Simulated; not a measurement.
# Hg: energies, forces and stress near the listed structure

How do energy, forces, pressure and gap of Hg change under further strains and shifts, swapped elements, distortions that keep the symmetry? Each case is one self-consistent run.

Program: an electronic-structure code. Level of theory: DFT PBEsol, scalar-relativistic, plane waves, PAW. These are calculated values, not measurements.

## 1. The system as given

Symmetry: P2_1/m, No. 11, monoclinic system. Conventional cell: a = 3.413 Å, b = 5.499 Å, c = 3.469 Å, α = 90.00°, β = 119.34°, γ = 90.00°. Hg (site symmetry m) is surrounded by 12 Hg at 3.31 to 3.48 Å.

Coordinates:

```cif
data_structure
_symmetry_space_group_name_H-M 'P2_1/m'
_symmetry_Int_Tables_number 11
_cell_length_a 3.4133
_cell_length_b 5.4991
_cell_length_c 3.4691
_cell_angle_alpha 90.000
_cell_angle_beta 119.340
_cell_angle_gamma 90.000
_cell_volume 56.76
loop_
_atom_site_label
_atom_site_type_symbol
_atom_site_symmetry_multiplicity
_atom_site_Wyckoff_symbol
_atom_site_fract_x
_atom_site_fract_y
_atom_site_fract_z
_atom_site_occupancy
Hg1 Hg 2 e 0.65156 0.25000 0.80423 1
```

The structure comes from the Materials Project (structure only).

## 2. Substitution of an element, cell strained: Hg → Cd, first probe

What differs from the listed cell: Cd takes all sites of Hg, and lengths are scaled by 1.055 as a first guess of the size; strain xx, yy, zz, yz, xz, xy = +2.3, +2.3, +2.3, +0.0, +0.0, +0.0 %.

input.yaml reads:

```yaml
crystal:
  lattice:
    - [3.6829552072, 0.0, 0.0]
    - [0.0, 5.9335601837, 0.0]
    - [-1.8341439427, 0.0, 3.2630326883]
  atoms:
    - { symbol: Cd, position: [0.65155969, 0.25, 0.80422816] }
    - { symbol: Cd, position: [0.34844031, 0.75, 0.19577184] }
basis:
  ecutwfc: 420
kpoints:
  mp_grid: { grid: [6, 4, 6] }
hamiltonian:
  xc: pbesol
scf:
  occupations: { method: gaussian, width: 0.1 }
output:
  forces: true
  stress: true
  eigenvalues: true
```

Started as:

```console
dft run input.yaml --threads 1 --pin off --max-ram 1331MiB --backend cpu --events-out ev --progress --plain --runs-dir out
```

Standard output:

```text
[... 27 lines left out ...]
SCF 1 converged in 6 iterations: F = -16367.018816 eV  dr2 = 1.44e-8
SCF converged after 6 iterations
Free energy (F): -16367.018816 eV
Harris-Foulkes:  -16367.018816 eV  (|F-HF|=1.41e-9)
Internal energy: -16367.011833 eV  (E = F + TS)
E sigma→0 (E₀):  -16367.015324 eV
Entropy (-TS):   -0.006983 eV (-3.492 meV/atom)
Fermi energy:    6.872589 eV
--- Per-component energies (eV) ---
  E_band       = -1056.272448
  E_kinetic    = 1007.856215
  E_local      = -7418.759403  (includes V_loc(G=0)·N_el)
  E_nonlocal   = 71.168368
  E_hartree    = 3400.899732
  E_xc         = -347.558873
  E_vxc        = -437.474715  (∫ρ·V_xc dr)
  E_paw        = -8027.964086  (= ΣΔE_a)
  E_vpaw       = -1080.858361  (= ΣTr[D̂ρ^β])
  E_aug_tail   = 0.000023  (compensation charges beyond the density's cutoff)
  E_ewald      = -5053.337729
  E_core_change = 0.683919  (= ΣΔE_core)
  E_smearing   = -0.006983  (= −TS)
  E_closure    = -0.000000  (closes the sum)
  Σ components = -16367.018816   (vs F -16367.018816, Δ=0.00e0)
--- Forces (eV/Å), atoms counted from 1 ---
  atom   1  Cd     0.00112329     0.00000000    -0.02850466
  atom   2  Cd    -0.00112329     0.00000000     0.02850466
  max |Σ_I F_I| component: 3.47e-18 eV/Å
--- Stress (GPa, compression-positive) ---
       -4.948789       0.000000       0.034179
        0.000000      -4.545773       0.000000
        0.034179       0.000000      -4.281313
  P = ⅓ Tr σ = -4.5920 GPa (-45.920 kbar)
--- Band table (eV; the first three rows and the last of 60) ---
  k-point 0: bands = ["-95.0782", "-95.0780", "-56.1659", "-56.1657", "-56.1654", "-56.1649", "-56.1640", "-56.1623", "-1.2162", "-1.1305", "-1.1190", "-1.0805", "-1.0738", "-1.0636", "-1.0612", "-1.0041", "-0.8898", "-0.8363", "1.2064", "5.5386", "6.4048", "15.0842", "15.7989", "16.8115"]
  k-point 1: bands = ["-95.0781", "-95.0780", "-56.1659", "-56.1656", "-56.1654", "-56.1653", "-56.1645", "-56.1625", "-1.2069", "-1.1410", "-1.1014", "-1.0993", "-1.0376", "-1.0297", "-1.0290", "-1.0085", "-0.8948", "-0.8707", "1.6278", "5.8681", "6.9084", "11.9703", "14.2568", "15.2959"]
  k-point 2: bands = ["-95.0781", "-95.0780", "-56.1663", "-56.1662", "-56.1656", "-56.1655", "-56.1649", "-56.1631", "-1.2742", "-1.1680", "-1.1384", "-1.0883", "-1.0306", "-0.9896", "-0.9484", "-0.9257", "-0.8949", "-0.8488", "2.9162", "6.7546", "8.3151", "8.5101", "12.0271", "12.8781"]
  k-point 59: bands = ["-95.0780", "-95.0780", "-56.1677", "-56.1677", "-56.1653", "-56.1653", "-56.1636", "-56.1636", "-1.2129", "-1.2129", "-1.2079", "-1.2079", "-0.9952", "-0.9952", "-0.8633", "-0.8633", "-0.8356", "-0.8356", "5.8904", "5.8904", "6.9727", "6.9727", "13.2384", "13.2384"]
```

Wall time 7.1 s (1 thread of an x86-64 CPU, shared host); peak memory 0.39 GiB.

## 3. Substitution of an element, cell strained: Hg → Cd

input.yaml, as its differences from that of step 2:

```diff
@@ -11,3 +11,3 @@
 kpoints:
-  mp_grid: { grid: [6, 4, 6] }
+  mp_grid: { grid: [14, 8, 14] }
 hamiltonian:
@@ -20 +20,2 @@
   eigenvalues: true
+  populations: true
```

Started as:

```console
dft run input.yaml --threads 1 --pin off --max-ram 1331MiB --backend cpu --events-out ev --progress --plain --runs-dir out
```

Standard output:

```text
Warning: RAYON_NUM_THREADS=1 ignored (pool sized by the plan → 1); use --threads N
Engine: dft, x86_64-unknown-linux-gnu
Pseudopotentials: kind: paw
Pseudopotential: Cd, paw, valence charge 20, recommended cutoff 420 eV (normal), Cd.paw
Functional definition: PBEsol
  exchange = pbesol_x
  correlation = pbesol_c
Crystal: 2 atoms, lattice volume = 71.307 Å³
Basis set: ecut = 420 eV, 1399 PW (Γ), exchange–correlation on 50×80×54 points (8 copies of the dense FFT grid, shifted against one another)
Bands: 24, of which v1, the nominal top of the filled ones, is band 20 counted from 1 (19 counted from 0)
Symmetry: 4 space group operations
Space group: P21/m (ITA 11), of the structure as read, at distance tolerance 4.1e-5 Å
k-points: 500 of 1568
Non-local potential: Cd, projectors of the file, l = 0: 3, l = 1: 2, l = 2: 2, l = 3: 1
PAW form: soft (Blöchl's): semilocal exchange-correlation on the pseudo side does not see the compensation charge
PAW frozen core: Cd, regenerated for the run's functional, and the local potential with it (the file was generated under x = pbe(κ = 0.804, μ = 0.2195149727645171), c = pbe(β = 0.06672455060314922))
PAW one-centre angular grid: Cd, 590 points (default); XC on 64 Gauss nodes
Initial density: superposition of atomic densities (neutral atoms: chi_scale 0, normalization atom), corrected by the library's trained network
Initial wavefunctions: pseudopotential atomic-orbital guess
Functional: x = pbesol(κ = 0.804, μ = 0.12345679012345678), c = pbesol(β = 0.046)
SCF iter   1: F=—  HF=-16367.056650 eV  |F-HF|=—  |Δ(HF+E_count)|=         —  Δρ=3.10e-3  dr2=4.28e-3  ethr=1.77e-3  ⟨swp⟩=5.1  Hψ=45047  notcnv=0
preconditioner: auto → LDOS  [metal: Δε(μ)=0.010 eV  Ē_g=10.737 eV  σ=0.100 eV  W_gap=0.06  n_scr=22 (ndim 8)  ℏωp=21.5 eV  f_vac=0.019  D(μ)=0.56/eV (n_scr^D=2)  β→1.0]
SCF iter   2: F=—  HF=-16367.059033 eV  |F-HF|=—  |Δ(HF+E_count)|=   2.38e-3  Δρ=3.89e-3  dr2=8.00e-3  ethr=1.07e-5  ⟨swp⟩=2.0  Hψ=26021  notcnv=0
SCF iter   3: F=—  HF=-16367.055997 eV  |F-HF|=—  |Δ(HF+E_count)|=   3.04e-3  Δρ=1.86e-4  dr2=1.56e-5  ethr=1.07e-5  ⟨swp⟩=2.5  Hψ=21713  notcnv=0
SCF iter   4: F=—  HF=-16367.056001 eV  |F-HF|=—  |Δ(HF+E_count)|=   3.79e-6  Δρ=2.71e-5  dr2=6.44e-7  ethr=3.90e-8  ⟨swp⟩=2.0  Hψ=19378  notcnv=0
iter 5 did not close the SCF: its close was put off for the readings that it lacked (scf_convergence_deferred on its scf_iter line)
SCF iter   5: F=-16367.056001 eV  HF=-16367.056001 eV  |F-HF|=3.46e-8  |Δ(HF+E_count)|=   2.03e-7  Δρ=8.59e-6  dr2=5.60e-8  ethr=1.61e-9  ⟨swp⟩=2.0  Hψ=18013  notcnv=0
SCF iter   6: F=-16367.056001 eV  HF=-16367.056001 eV  |F-HF|=3.20e-10  |Δ(HF+E_count)|=   1.34e-8  Δρ=1.19e-6  dr2=1.20e-9  ethr=1.40e-10  ⟨swp⟩=2.2  Hψ=42758  notcnv=0
SCF 1 converged in 6 iterations: F = -16367.056001 eV  dr2 = 1.20e-9
SCF converged after 6 iterations
Free energy (F): -16367.056001 eV
Harris-Foulkes:  -16367.056001 eV  (|F-HF|=3.20e-10)
Internal energy: -16367.053226 eV  (E = F + TS)
E sigma→0 (E₀):  -16367.054613 eV
Entropy (-TS):   -0.002775 eV (-1.388 meV/atom)
Fermi energy:    6.937610 eV
--- Per-component energies (eV) ---
  E_band       = -1056.971610
  E_kinetic    = 1007.546370
  E_local      = -7417.952718  (includes V_loc(G=0)·N_el)
  E_nonlocal   = 71.259610
  E_hartree    = 3400.208030
  E_xc         = -347.447818
  E_vxc        = -437.328835  (∫ρ·V_xc dr)
  E_paw        = -8028.012913  (= ΣΔE_a)
  E_vpaw       = -1080.911661  (= ΣTr[D̂ρ^β])
  E_aug_tail   = 0.000023  (compensation charges beyond the density's cutoff)
  E_ewald      = -5053.337729
  E_core_change = 0.683919  (= ΣΔE_core)
  E_smearing   = -0.002775  (= −TS)
  E_closure    = 0.000000  (closes the sum)
  Σ components = -16367.056001   (vs F -16367.056001, Δ=0.00e0)
--- Forces (eV/Å), atoms counted from 1 ---
  atom   1  Cd    -0.00028433     0.00000000    -0.00941350
  atom   2  Cd     0.00028433     0.00000000     0.00941350
  max |Σ_I F_I| component: 1.73e-18 eV/Å
--- Stress (GPa, compression-positive) ---
       -4.903323       0.000000       0.003942
        0.000000      -5.232864       0.000000
        0.003942       0.000000      -4.909006
  P = ⅓ Tr σ = -5.0151 GPa (-50.151 kbar)
--- Band table (eV; the first three rows and the last of 500) ---
  k-point 0: bands = ["-95.0967", "-95.0965", "-56.1851", "-56.1842", "-56.1833", "-56.1830", "-56.1826", "-56.1815", "-1.2333", "-1.1466", "-1.1349", "-1.0969", "-1.0918", "-1.0806", "-1.0782", "-1.0201", "-0.9060", "-0.8546", "1.2007", "5.5321", "6.3992", "15.0776", "15.7950", "16.8064"]
  k-point 1: bands = ["-95.0967", "-95.0965", "-56.1850", "-56.1843", "-56.1834", "-56.1831", "-56.1826", "-56.1815", "-1.2247", "-1.1611", "-1.1234", "-1.0970", "-1.0868", "-1.0747", "-1.0685", "-1.0276", "-0.9014", "-0.8667", "1.2774", "5.5921", "6.4932", "14.1426", "15.2812", "16.6113"]
  k-point 2: bands = ["-95.0967", "-95.0965", "-56.1849", "-56.1845", "-56.1837", "-56.1832", "-56.1827", "-56.1816", "-1.2173", "-1.1657", "-1.1158", "-1.1123", "-1.0584", "-1.0564", "-1.0461", "-1.0385", "-0.8993", "-0.8908", "1.5094", "5.7738", "6.7710", "12.5198", "14.5027", "15.6796"]
  k-point 499: bands = ["-95.0965", "-95.0965", "-56.1855", "-56.1855", "-56.1842", "-56.1842", "-56.1828", "-56.1828", "-1.2289", "-1.2289", "-1.2248", "-1.2248", "-1.0125", "-1.0125", "-0.8809", "-0.8809", "-0.8519", "-0.8519", "5.8832", "5.8832", "6.9684", "6.9684", "13.2334", "13.2334"]
--- Löwdin populations: 2 sites ---
  site symbol       q [e]
     0     Cd     19.7874
     1     Cd     19.7874
  spilling = 0.010632 (of n_electrons = 40.000000)
```

Run time: 72 s. Hardware: 1 thread of an x86-64 CPU, shared host; peak memory 0.78 GiB.

By site:

| atom | Löwdin electrons |
| --- | --- |
| Cd1 | 19.79 |
| Cd2 | 19.79 |

The Löwdin counts miss 0.43 of the 40 electrons, which the atomic orbitals do not span, so they are no charges.

## 4. A distortion of lower symmetry

Against the listed cell: strain xx, yy, zz, yz, xz, xy = -2.6, -0.1, +4.6, -2.5, +3.1, +1.1 %; atoms moved by 0.15 Å root mean square, at most 0.15 Å.

input.yaml reads:

```yaml
crystal:
  lattice:
    - [3.3242158179, 0.0388433884, 0.1046860038]
    - [0.0625800669, 5.4926931612, -0.1362683705]
    - [-1.5627386515, -0.0942821815, 3.1122198217]
  atoms:
    - { symbol: Hg, position: [0.6601414417, 0.2422983251, 0.849186447] }
    - { symbol: Hg, position: [0.3398585583, 0.7577016749, 0.150813553] }
basis:
  ecutwfc: 420
kpoints:
  mp_grid: { grid: [12, 8, 12] }
hamiltonian:
  xc: pbesol
scf:
  occupations: { method: gaussian, width: 0.05 }
output:
  forces: true
  stress: true
  eigenvalues: true
```

Started as:

```console
dft run input.yaml --threads 1 --pin off --max-ram 1331MiB --backend cpu --events-out ev --progress --plain --runs-dir out
```

Standard output:

```text
Warning: RAYON_NUM_THREADS=1 ignored (pool sized by the plan → 1); use --threads N
[... 2 set-up lines as earlier in the session ...]
Pseudopotential: Hg, paw, valence charge 20, recommended cutoff 420 eV (normal), Hg.paw
[... 3 set-up lines as earlier in the session ...]
Crystal: 2 atoms, lattice volume = 57.682 Å³
Basis set: ecut = 420 eV, 1131 PW (Γ), exchange–correlation on 48×80×48 points (8 copies of the dense FFT grid, shifted against one another)
Bands: 24, of which v1, the nominal top of the filled ones, is band 20 counted from 1 (19 counted from 0)
Symmetry: 2 space group operations
Space group: P-1 (ITA 2), of the structure as read, at distance tolerance 3.9e-5 Å
k-points: 580 of 1152
Non-local potential: Hg, projectors of the file, l = 0: 3, l = 1: 2, l = 2: 2, l = 3: 1
[... 1 set-up line as earlier in the session ...]
PAW frozen core: Hg, regenerated for the run's functional, and the local potential with it (the file was generated under x = pbe(κ = 0.804, μ = 0.2195149727645171), c = pbe(β = 0.06672455060314922))
PAW one-centre angular grid: Hg, 590 points (default); XC on 64 Gauss nodes
[... 3 set-up lines as earlier in the session ...]
SCF iter   1: F=—  HF=-27335.863199 eV  |F-HF|=—  |Δ(HF+E_count)|=         —  Δρ=2.75e-3  dr2=3.09e-3  ethr=1.77e-3  ⟨swp⟩=5.9  Hψ=53483  notcnv=0
preconditioner: auto → Kerker (q_TF=auto, 2.567 Å⁻¹)  [metal: Δε(μ)=0.032 eV  Ē_g=10.341 eV  σ=0.050 eV  W_gap=0.34  n_scr=22 (ndim 8)  ℏωp=24.0 eV  f_vac=0.014  D(μ)=0.23/eV (n_scr^D=0)]
SCF iter   2: F=—  HF=-27335.863383 eV  |F-HF|=—  |Δ(HF+E_count)|=   1.84e-4  Δρ=1.24e-3  dr2=4.61e-4  ethr=7.73e-6  ⟨swp⟩=2.1  Hψ=25256  notcnv=0
SCF iter   3: F=—  HF=-27335.863302 eV  |F-HF|=—  |Δ(HF+E_count)|=   8.12e-5  Δρ=3.65e-4  dr2=3.95e-5  ethr=1.15e-6  ⟨swp⟩=2.0  Hψ=20794  notcnv=0
SCF iter   4: F=—  HF=-27335.863308 eV  |F-HF|=—  |Δ(HF+E_count)|=   6.22e-6  Δρ=5.83e-5  dr2=3.37e-6  ethr=9.87e-8  ⟨swp⟩=2.5  Hψ=20859  notcnv=0
SCF iter   5: F=—  HF=-27335.863308 eV  |F-HF|=—  |Δ(HF+E_count)|=   1.38e-8  Δρ=2.72e-5  dr2=5.88e-7  ethr=8.44e-9  ⟨swp⟩=2.0  Hψ=20843  notcnv=0
SCF iter   6: F=-27335.863308 eV  HF=-27335.863308 eV  |F-HF|=7.72e-9  |Δ(HF+E_count)|=   1.26e-7  Δρ=5.84e-6  dr2=3.06e-8  ethr=2.50e-10  ⟨swp⟩=3.0  Hψ=50689  notcnv=0
SCF 1 converged in 6 iterations: F = -27335.863308 eV  dr2 = 3.06e-8
SCF converged after 6 iterations
Free energy (F): -27335.863308 eV
Harris-Foulkes:  -27335.863308 eV  (|F-HF|=7.72e-9)
Internal energy: -27335.863028 eV  (E = F + TS)
E sigma→0 (E₀):  -27335.863168 eV
Entropy (-TS):   -0.000281 eV (-0.140 meV/atom)
Fermi energy:    10.731324 eV
--- Per-component energies (eV) ---
  E_band       = -905.569363
  E_kinetic    = 1208.582383
  E_local      = -5641.453814  (includes V_loc(G=0)·N_el)
  E_nonlocal   = 153.379778
  E_hartree    = 2394.353290
  E_xc         = -436.736698
  E_vxc        = -521.697443  (∫ρ·V_xc dr)
  E_paw        = -19603.669561  (= ΣΔE_a)
  E_vpaw       = -893.081227  (= ΣTr[D̂ρ^β])
  E_aug_tail   = 0.001776  (compensation charges beyond the density's cutoff)
  E_ewald      = -5410.977484
  E_core_change = 0.657303  (= ΣΔE_core)
  E_smearing   = -0.000281  (= −TS)
  E_closure    = -0.000000  (closes the sum)
  Σ components = -27335.863308   (vs F -27335.863308, Δ=0.00e0)
--- Forces (eV/Å), atoms counted from 1 ---
  atom   1  Hg     0.01157189     0.05283581    -0.01839581
  atom   2  Hg    -0.01157189    -0.05283581     0.01839581
  max |Σ_I F_I| component: 0.00e0 eV/Å
--- Stress (GPa, compression-positive) ---
       -2.330725       0.036137       0.031569
        0.036137      -2.714877      -0.029032
        0.031569      -0.029032      -2.807341
  P = ⅓ Tr σ = -2.6176 GPa (-26.176 kbar)
--- Band table (eV; the first three rows and the last of 580) ---
  k-point 0: bands = ["-103.3180", "-103.3175", "-51.7179", "-51.7029", "-51.7012", "-51.7002", "-51.6995", "-51.6979", "3.4091", "4.0113", "4.4887", "4.5609", "4.6525", "4.8126", "4.8831", "4.8892", "4.9944", "5.2527", "5.4485", "9.4326", "10.3282", "20.6005", "21.8329", "21.8677"]
  k-point 1: bands = ["-103.3180", "-103.3175", "-51.7177", "-51.7034", "-51.7014", "-51.7005", "-51.6996", "-51.6980", "3.5127", "4.0422", "4.4857", "4.5667", "4.6926", "4.8023", "4.8650", "4.9104", "5.0108", "5.2105", "5.4488", "9.4734", "10.5230", "18.9142", "21.3368", "22.3295"]
  k-point 2: bands = ["-103.3180", "-103.3175", "-51.7171", "-51.7046", "-51.7022", "-51.7014", "-51.7000", "-51.6981", "3.7762", "4.0905", "4.5268", "4.5906", "4.7352", "4.7992", "4.8547", "4.9834", "5.0667", "5.1165", "5.4574", "9.6141", "11.0591", "16.6758", "20.3588", "20.8263"]
  k-point 579: bands = ["-103.3176", "-103.3175", "-51.7169", "-51.7160", "-51.7059", "-51.7044", "-51.7041", "-51.7026", "4.0712", "4.0785", "4.3247", "4.4316", "4.8121", "4.9889", "5.3926", "5.3949", "5.4904", "5.5254", "9.9288", "10.4629", "10.9479", "11.3127", "17.5655", "17.9364"]
```

Run time: 55 s. Hardware: 1 thread of an x86-64 CPU, shared host; peak memory 0.79 GiB.

[end of part 1 of 2]
